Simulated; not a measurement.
# TlF: energies, forces and stress near the listed structure, part 2 of 2

A set of self-consistent runs on TlF under moves of single atoms, random distortions, further strains and shifts, distortions that keep the symmetry, other functionals, to map its energy surface near the listed cell.

DFT PBEsol, scalar-relativistic, plane waves, PAW. Earlier steps stand in the parts before.

**6. A random distortion, cell strained**

Against the listed cell: strain xx, yy, zz, yz, xz, xy = +2.4, +1.1, +2.8, +0.2, -0.1, -0.6 %; atoms moved by 0.03 Å root mean square, at most 0.03 Å.

input.yaml reads:

```yaml
crystal:
  lattice:
    - [-0.019274175, 2.783972675, 3.13004085]
    - [2.6495208, -0.0088847, 3.1216496]
    - [2.635110625, 2.761103975, 0.00424725]
  atoms:
    - { symbol: Tl, position: [-0.0088886767, 0.0049643346, 5.88314e-05] }
    - { symbol: F, position: [0.5088886767, 0.4950356654, 0.4999411686] }
basis:
  ecutwfc: 420
kpoints:
  mp_grid: { grid: [8, 8, 8] }
hamiltonian:
  xc: pbesol
scf:
  occupations: { method: gaussian, width: 0.02 }
output:
  forces: true
  stress: true
  eigenvalues: true
```

Standard output, shortened:

```text
Warning: RAYON_NUM_THREADS=1 ignored (pool sized by the plan → 1); use --threads N
[...]
Pseudopotentials: kind: paw
Pseudopotential: Tl, paw, valence charge 13, recommended cutoff 420 eV (normal), Tl.paw
Pseudopotential: F, paw, valence charge 7, recommended cutoff 420 eV (normal), F.paw
Functional definition: PBEsol
[...]
Crystal: 2 atoms, lattice volume = 46.007 Å³
Basis set: ecut = 420 eV, 897 PW (Γ), exchange–correlation on 60×60×54 points (8 copies of the dense FFT grid, shifted against one another)
Bands: 14, of which v1, the nominal top of the filled ones, is band 10 counted from 1 (9 counted from 0)
Symmetry: 1 space group operations
Space group: P1 (ITA 1), of the structure as read, at distance tolerance 3.6e-5 Å
k-points: 260 of 512 (time reversal used)
[...]
SCF iter   1: F=—  HF=-12096.487516 eV  |F-HF|=—  |Δ(HF+E_count)|=         —  Δρ=1.26e-2  dr2=5.43e-2  ethr=1.77e-3  ⟨swp⟩=6.0  Hψ=19501  notcnv=0
[...]
SCF iter   6: F=-12096.473602 eV  HF=-12096.473602 eV  |F-HF|=9.24e-9  |Δ(HF+E_count)|=   4.79e-8  Δρ=7.46e-6  dr2=1.32e-8  ethr=5.00e-10  ⟨swp⟩=5.0  Hψ=16362  notcnv=0
[...]
SCF converged after 6 iterations
Free energy (F): -12096.473602 eV
[...]
E sigma→0 (E₀):  -12096.473602 eV
Fermi energy:    5.719393 eV
[...]
--- Forces (eV/Å), atoms counted from 1 ---
  atom   1  Tl    -0.01412291    -0.00283527    -0.01204323
  atom   2  F      0.01409476     0.00287222     0.01204546
[...]
--- Stress (GPa, compression-positive) ---
        0.564686       0.091603       0.006484
        0.091603      -1.374807      -0.018293
        0.006484      -0.018293      -2.983816
  P = ⅓ Tr σ = -1.2646 GPa (-12.646 kbar)
--- Band table (eV; the first three rows and the last of 260) ---
  k-point 0: bands = ["-16.0860", "-4.7686", "-4.7250", "-4.7195", "-4.7166", "-4.5505", "-0.0961", "2.0794", "2.2462", "2.4520", "12.9909", "14.3554", "14.9509", "16.8344"]
[...]
```

Run time: 16 s. Hardware: 1 thread of an Arm CPU, shared host; peak memory 0.45 GiB.

**7. A change within the space group**

Against the listed cell: strain xx, yy, zz, yz, xz, xy = +4.9, -6.7, -1.4, +0.0, +0.0, +0.0 %.

input.yaml reads:

```yaml
crystal:
  lattice:
    - [0.0, 2.5642967, 2.9964064]
    - [2.7181791, 0.0, 2.9964064]
    - [2.7181791, 2.5642967, 0.0]
  atoms:
    - { symbol: Tl, position: [0.0, 0.0, 0.0] }
    - { symbol: F, position: [0.5, 0.5, 0.5] }
basis:
  ecutwfc: 420
kpoints:
  mp_grid: { grid: [8, 8, 8] }
hamiltonian:
  xc: pbesol
scf:
  occupations: { method: gaussian, width: 0.02 }
output:
  forces: true
  stress: true
  eigenvalues: true
  populations: true
```

Standard output, shortened:

```text
Warning: RAYON_NUM_THREADS=1 ignored (pool sized by the plan → 1); use --threads N
[...]
[... 4 set-up lines as earlier in the session ...]
[...]
Crystal: 2 atoms, lattice volume = 41.771 Å³
Basis set: ecut = 420 eV, 815 PW (Γ), exchange–correlation on 54×60×50 points (8 copies of the dense FFT grid, shifted against one another)
Bands: 14, of which v1, the nominal top of the filled ones, is band 10 counted from 1 (9 counted from 0)
[... 2 set-up lines as earlier in the session ...]
k-points: 95 of 512
[...]
SCF iter   1: F=—  HF=-12096.485104 eV  |F-HF|=—  |Δ(HF+E_count)|=         —  Δρ=1.26e-2  dr2=4.76e-2  ethr=1.77e-3  ⟨swp⟩=6.1  Hψ=7186  notcnv=0
[...]
SCF iter   6: F=-12096.472335 eV  HF=-12096.472335 eV  |F-HF|=3.56e-9  |Δ(HF+E_count)|=   7.38e-8  Δρ=5.64e-6  dr2=5.31e-9  ethr=3.72e-10  ⟨swp⟩=2.0  Hψ=4572  notcnv=0
[...]
SCF converged after 6 iterations
Free energy (F): -12096.472335 eV
[...]
E sigma→0 (E₀):  -12096.472335 eV
Fermi energy:    6.881214 eV
[...]
--- Forces (eV/Å), atoms counted from 1 ---
  atom   1  Tl     0.00000000     0.00000000    -0.00000000
  atom   2  F      0.00000000     0.00000000     0.00000000
[...]
--- Stress (GPa, compression-positive) ---
        1.736892       0.000000       0.000000
        0.000000       6.137999       0.000000
        0.000000       0.000000      -1.531078
  P = ⅓ Tr σ = 2.1146 GPa (21.146 kbar)
--- Band table (eV; the first three rows and the last of 95) ---
  k-point 0: bands = ["-15.3748", "-3.6460", "-3.5812", "-3.5761", "-3.5653", "-3.3846", "0.8361", "2.8068", "3.0293", "3.2174", "14.8562", "16.1381", "16.9949", "18.0411"]
[...]
--- Löwdin populations: 2 sites ---
  site symbol       q [e]
     0     Tl     12.4845
     1      F      7.4808
  spilling = 0.001737 (of n_electrons = 20.000000)
```

Run time: 4.3 s. Hardware: 1 thread of an Arm CPU, shared host; peak memory 0.32 GiB.

By site:

| atom | Löwdin electrons |
| --- | --- |
| Tl1 | 12.48 |
| F2 | 7.48 |

**8. Random moves and strain, cell strained**

Against the listed cell: strain xx, yy, zz, yz, xz, xy = -1.5, -1.9, -0.2, +0.1, +0.2, +0.2 %; atoms moved by 0.10 Å root mean square, at most 0.10 Å.

input.yaml reads:

```yaml
crystal:
  lattice:
    - [0.010983925, 2.6983071, 3.037065625]
    - [2.556952, 0.0085781, 3.0386709]
    - [2.557782325, 2.700866, 0.007045325]
  atoms:
    - { symbol: Tl, position: [-0.0151454793, -0.0146045207, 0.0035967987] }
    - { symbol: F, position: [0.5151454793, 0.5146045207, 0.4964032013] }
basis:
  ecutwfc: 420
kpoints:
  mp_grid: { grid: [8, 8, 8] }
hamiltonian:
  xc: pbesol
scf:
  occupations: { method: gaussian, width: 0.02 }
output:
  forces: true
  stress: true
  eigenvalues: true
```

Standard output, shortened:

```text
Warning: RAYON_NUM_THREADS=1 ignored (pool sized by the plan → 1); use --threads N
[...]
[... 4 set-up lines as earlier in the session ...]
[...]
Crystal: 2 atoms, lattice volume = 41.740 Å³
Basis set: ecut = 420 eV, 807 PW (Γ), exchange–correlation on 60×54×50 points (8 copies of the dense FFT grid, shifted against one another)
Bands: 14, of which v1, the nominal top of the filled ones, is band 10 counted from 1 (9 counted from 0)
[... 2 set-up lines as earlier in the session ...]
k-points: 260 of 512 (time reversal used)
[...]
SCF iter   1: F=—  HF=-12096.472599 eV  |F-HF|=—  |Δ(HF+E_count)|=         —  Δρ=1.26e-2  dr2=4.73e-2  ethr=1.77e-3  ⟨swp⟩=6.0  Hψ=19649  notcnv=0
[...]
SCF iter   6: F=-12096.459943 eV  HF=-12096.459943 eV  |F-HF|=6.41e-9  |Δ(HF+E_count)|=   6.44e-8  Δρ=7.17e-6  dr2=1.08e-8  ethr=5.00e-10  ⟨swp⟩=4.2  Hψ=12986  notcnv=0
[...]
SCF converged after 6 iterations
Free energy (F): -12096.459943 eV
[...]
E sigma→0 (E₀):  -12096.459943 eV
Fermi energy:    6.924561 eV
[...]
--- Forces (eV/Å), atoms counted from 1 ---
  atom   1  Tl     0.09914552     0.02840796    -0.09426354
  atom   2  F     -0.09906338    -0.02834483     0.09432133
[...]
--- Stress (GPa, compression-positive) ---
        6.713126      -0.033686      -0.036017
       -0.033686       2.431775       0.001167
       -0.036017       0.001168      -1.246385
  P = ⅓ Tr σ = 2.6328 GPa (26.328 kbar)
--- Band table (eV; the first three rows and the last of 260) ---
  k-point 0: bands = ["-15.4184", "-3.6373", "-3.5594", "-3.5519", "-3.5460", "-3.3607", "0.8669", "2.7970", "2.9994", "3.2068", "14.7348", "16.1918", "16.9106", "18.0689"]
[...]
```

Wall time 15 s (1 thread of an Arm CPU, shared host); peak memory 0.44 GiB.

**9. A distortion of lower symmetry**

What differs from the listed cell: strain xx, yy, zz, yz, xz, xy = +5.5, +0.3, -1.3, +0.5, +0.0, +0.0 %; atoms moved by 0.06 Å root mean square, at most 0.06 Å.

input.yaml reads:

```yaml
crystal:
  lattice:
    - [0.0, 2.772025725, 3.0138714]
    - [2.732709, 0.0153216, 3.000024]
    - [2.732709, 2.756704125, 0.0138474]
  atoms:
    - { symbol: Tl, position: [-0.0045568356, 0.0143826174, -0.0143826174] }
    - { symbol: F, position: [0.5045568356, 0.4856173826, 0.5143826174] }
basis:
  ecutwfc: 420
kpoints:
  mp_grid: { grid: [8, 8, 8] }
hamiltonian:
  xc: pbesol
scf:
  occupations: { method: gaussian, width: 0.02 }
output:
  forces: true
  stress: true
  eigenvalues: true
```

Standard output, shortened:

```text
Warning: RAYON_NUM_THREADS=1 ignored (pool sized by the plan → 1); use --threads N
[...]
[... 4 set-up lines as earlier in the session ...]
[...]
Crystal: 2 atoms, lattice volume = 45.199 Å³
Basis set: ecut = 420 eV, 903 PW (Γ), exchange–correlation on 60×60×54 points (8 copies of the dense FFT grid, shifted against one another)
Bands: 14, of which v1, the nominal top of the filled ones, is band 10 counted from 1 (9 counted from 0)
Symmetry: 2 space group operations
Space group: Cm (ITA 8), of the structure as read, at distance tolerance 3.6e-5 Å
k-points: 150 of 512 (time reversal used)
[...]
SCF iter   1: F=—  HF=-12096.523282 eV  |F-HF|=—  |Δ(HF+E_count)|=         —  Δρ=1.29e-2  dr2=5.66e-2  ethr=1.77e-3  ⟨swp⟩=6.0  Hψ=11246  notcnv=0
[...]
SCF iter   6: F=-12096.508840 eV  HF=-12096.508840 eV  |F-HF|=5.95e-9  |Δ(HF+E_count)|=   8.38e-8  Δρ=8.40e-6  dr2=1.85e-8  ethr=5.00e-10  ⟨swp⟩=5.0  Hψ=9480  notcnv=0
[...]
SCF converged after 6 iterations
Free energy (F): -12096.508840 eV
[...]
E sigma→0 (E₀):  -12096.508840 eV
Fermi energy:    5.845100 eV
[...]
--- Forces (eV/Å), atoms counted from 1 ---
  atom   1  Tl    -0.00000000     0.01436616     0.01960530
  atom   2  F      0.00000000    -0.01431907    -0.01961173
[...]
--- Stress (GPa, compression-positive) ---
       -0.864034      -0.000000      -0.000000
       -0.000000      -0.993624      -0.077599
       -0.000000      -0.077599      -2.833055
  P = ⅓ Tr σ = -1.5636 GPa (-15.636 kbar)
--- Band table (eV; the first three rows and the last of 150) ---
  k-point 0: bands = ["-15.9171", "-4.5819", "-4.5554", "-4.5538", "-4.5117", "-4.4077", "0.0228", "2.3673", "2.3897", "2.5808", "13.6367", "14.6889", "14.7261", "16.9443"]
[...]
```

It took 9.4 s on 1 thread of an Arm CPU, shared host; peak memory 0.38 GiB.

**10. Summary of results**

This closing draws on all 2 parts.

```
step                                          case  energy (meV/atom)  pressure (GPa)  largest force (eV/Å)  gap on the mesh (eV)
   2  another functional, on a distorted cell: LDA                n/a            -4.3                  0.00                  2.07
   3          a distortion that keeps the symmetry               +0.0             0.6                  0.00                  1.84
   4                                one atom moved               -7.0             0.7                  0.03                  1.81
   5                    a change within a subgroup              -12.9             2.6                  0.18                  2.11
   6            a random distortion, cell strained               -3.4            -1.3                  0.02                  2.01
   7               a change within the space group               -2.7             2.1                  0.00                  1.68
   8        random moves and strain, cell strained               +3.5             2.6                  0.14                  1.72
   9                a distortion of lower symmetry              -21.0            -1.6                  0.02                  2.04
```

Energies are counted from step 3, with the smearing taken to zero. Other atoms or functionals have another zero of energy (n/a). 

In words: Among the distorted cells of the listed formula and level the largest force, 0.18 eV/Å, comes in step 5, shared by 2 atoms. Among the distorted cells of the listed formula and level the gap runs from 1.68 eV to 2.11 eV. These runs have no spin-orbit coupling; with Tl it would split and shift bands.

The gaps are Kohn-Sham values of a semilocal functional, not quasiparticle or optical gaps. Such gaps usually fall short of the measured ones; spin-orbit coupling, left out here, narrows gaps with Tl, so the two errors partly cancel.
